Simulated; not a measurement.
# TiFe: elastic constants

This session takes TiFe and sets out to compute the elastic constants.

Program: an electronic-structure code. Level of theory: DFT PBE, scalar-relativistic, plane waves, PAW. These are calculated values, not measurements.

1 further run of the same task is left out (set aside as unsound or not needed).

### Step 1. The structure to begin with

It takes space group Pm-3m (No. 221, cubic). The conventional cell has a = 2.957 Å, b = 2.957 Å, c = 2.957 Å, α = 90.00°, β = 90.00°, γ = 90.00°. Ti (site symmetry m-3m) has 8 Fe at 2.56 Å as nearest neighbours. Around Fe (site symmetry m-3m) lie 8 Ti at 2.56 Å.

Coordinates:

```
CELL_PARAMETERS angstrom
2.95713 0.00000 0.00000
0.00000 2.95713 0.00000
0.00000 0.00000 2.95713
ATOMIC_POSITIONS crystal
Ti 0.50000 0.50000 0.50000
Fe 0.00000 0.00000 0.00000
```

It is the result of an earlier relaxation at this level (volume 12.93 Å³/atom; gap on the mesh: none (metal)).

### Step 2. Strained cells: the elastic tensor

File input.yaml:

```yaml
crystal:
  lattice:
    - [2.9571303367, 0.0, 0.0]
    - [0.0, 2.9571303367, 0.0]
    - [0.0, 0.0, 2.9571303367]
  atoms:
    - { symbol: Ti, position: [0.5, 0.5, 0.5] }
    - { symbol: Fe, position: [0.0, 0.0, 0.0] }
basis:
  ecutwfc: 420
kpoints:
  mp_grid: { grid: [6, 6, 6] }
hamiltonian:
  xc: pbe
scf:
  occupations: { method: fermi_dirac, width: 0.15 }
output:
  forces: true
  stress: true
  eigenvalues: true
elastic:
  mode: relaxed_ion
  amplitude: 0.005
```

Launch:

```console
dft run input.yaml --threads 1 --pin off --max-ram 2560MiB --backend cpu --events-out ev --progress --plain --runs-dir out
```

Output, shortened:

```text
Warning: RAYON_NUM_THREADS=1 ignored (pool sized by the plan → 1); use --threads N
band count auto-derived: 20 (N_el = 28.0; filled up to band 14; 18 by the electrons, moments and atoms)
[...]
Pseudopotentials: kind: paw
Pseudopotential: Ti, paw, valence charge 12, recommended cutoff 420 eV (normal), Ti.paw
Pseudopotential: Fe, paw, valence charge 16, recommended cutoff 420 eV (normal), Fe.paw
Functional definition: PBE
[...]
Crystal: 2 atoms, lattice volume = 25.859 Å³
Basis set: ecut = 420 eV, 485 PW (Γ), exchange–correlation on 40×40×40 points (8 copies of the dense FFT grid, shifted against one another)
Bands: 20, of which v1, the nominal top of the filled ones, is band 14 counted from 1 (13 counted from 0)
Symmetry: 48 space group operations
Space group: Pm-3m (ITA 221), of the structure as read, at distance tolerance 3.0e-5 Å
k-points: 20 of 216
[...]
SCF iter   1: F=—  HF=-6981.015759 eV  |F-HF|=—  |Δ(HF+E_count)|=         —  Δρ=2.34e-3  dr2=1.65e-3  ethr=1.77e-3  ⟨swp⟩=4.2  Hψ=1479  notcnv=0
[...]
SCF iter   6: F=-6981.015832 eV  HF=-6981.015832 eV  |F-HF|=0.00e0  |Δ(HF+E_count)|=    0.00e0  Δρ=5.90e-9  dr2=5.73e-15  ethr=1.00e-12  ⟨swp⟩=4.0  Hψ=3300  notcnv=0
[...]
SCF converged after 9 iterations
Free energy (F): -6981.015964 eV
[...]
E sigma→0 (E₀):  -6980.973352 eV
Entropy (-TS):   -0.085225 eV (-42.612 meV/atom)
Fermi energy:    17.355155 eV
[...]
--- Forces (eV/Å), atoms counted from 1 ---
[...]
  moduli (Voigt/Reuss/Hill, GPa): K = 190.79/190.79/190.79   G = 86.92/80.50/83.71   E = 219.08   ν = 0.309
  mechanically stable: yes (min eigenvalue of sym C = 66.53 GPa)
  strain η (Voigt 11):  stress-route row diagonal C_11 = 347.45 GPa, energy-path curvature d²(F+E_count+ΔE)/dδ²/Ω₀ = 348.03 GPa
    cells at ±δ against ±2δ: C11 347.53 and 347.75 GPa, apart by 0.06 % of the column's largest entry
         δ    σ_11 (GPa)             F (eV)   n_scf  n_hpsi   n_pw
    -1.000e-2      -3.6027       -6981.0131017       9   14004    512   relax 0 steps, max|allowed force component| 2.68e-29 eV/Å
    -5.000e-3      -1.7662       -6981.0152673       6   13447    514   relax 0 steps, max|allowed force component| 9.47e-30 eV/Å
     5.000e-3       1.7091       -6981.0152651       6   14547    520   relax 0 steps, max|allowed force component| 9.47e-30 eV/Å
     1.000e-2       3.3522       -6981.0132159       8   12473    520   relax 0 steps, max|allowed force component| 1.26e-29 eV/Å
  strain η (Voigt 23):  stress-route row diagonal C_44 = 66.53 GPa, energy-path curvature d²(F+E_count+ΔE)/dδ²/Ω₀ = 66.97 GPa
    cells at ±δ against ±2δ: C44 66.59 and 66.78 GPa, apart by 0.28 % of the column's largest entry
         δ    σ_23 (GPa)             F (eV)   n_scf  n_hpsi   n_pw
    -1.000e-2      -0.6678       -6981.0154256       8   18447    516   relax 0 steps, max|allowed force component| 2.37e-29 eV/Å
    -5.000e-3      -0.3330       -6981.0158319       6   18191    516   relax 0 steps, max|allowed force component| 1.34e-29 eV/Å
     5.000e-3       0.3330       -6981.0158319       6   18062    516   relax 0 steps, max|allowed force component| 2.96e-30 eV/Å
     1.000e-2       0.6678       -6981.0154256       7   15609    516   relax 0 steps, max|allowed force component| 1.58e-30 eV/Å
```

It took 9.3 s on 1 thread of Intel Xeon Platinum 8375C at 2.90GHz (Ice Lake), shared host; peak memory 0.39 GiB.

Derived from the tensor and the density, 6.660 g/cm³, with v_l = √((B+4G/3)/ρ), v_t = √(G/ρ), v_m = [(2/v_t³+1/v_l³)/3]^(−1/3) and Θ = (ħ/k_B)·v_m·(6π²n/V)^(1/3):

| quantity | value |
| --- | --- |
| bulk modulus B | 190.8 GPa |
| shear modulus G | 83.7 GPa |
| B/G | 2.28 |
| universal anisotropy index | 0.40 |
| sound speeds v_l, v_t | 6738, 3545 m/s |
| Debye temperature Θ | 503 K |

Young's modulus by Cartesian direction:

```csv
direction,E (GPa)
"(1, 0, 0)",292
"(0, 1, 0)",292
"(0, 0, 1)",292
"(1, 1, 0)",198
"(1, 0, 1)",198
"(0, 1, 1)",198
"(1, 1, 1)",179
```

### Step 3. Summary of results

| quantity | value |
| --- | --- |
| C11, C12, C44 (relaxed-ion) | 347, 112, 67 GPa |
| B, G, E (Hill) (relaxed-ion) | 191, 84, 219 GPa |
| Poisson ratio (relaxed-ion) | 0.31 |
| Debye temperature | 503 K |

**Reading.** It is stable against strain: the least eigenvalue of C is 67 GPa. By Pugh's rule of thumb B/G = 2.28 (over 1.75) points to a ductile solid; Young's modulus ranges from about 179 to 292 GPa with direction. The final runs have no spin polarisation, so no magnetic state was tried and one may lie lower. In a metal such response values depend on mesh and smearing, which were not converged here.
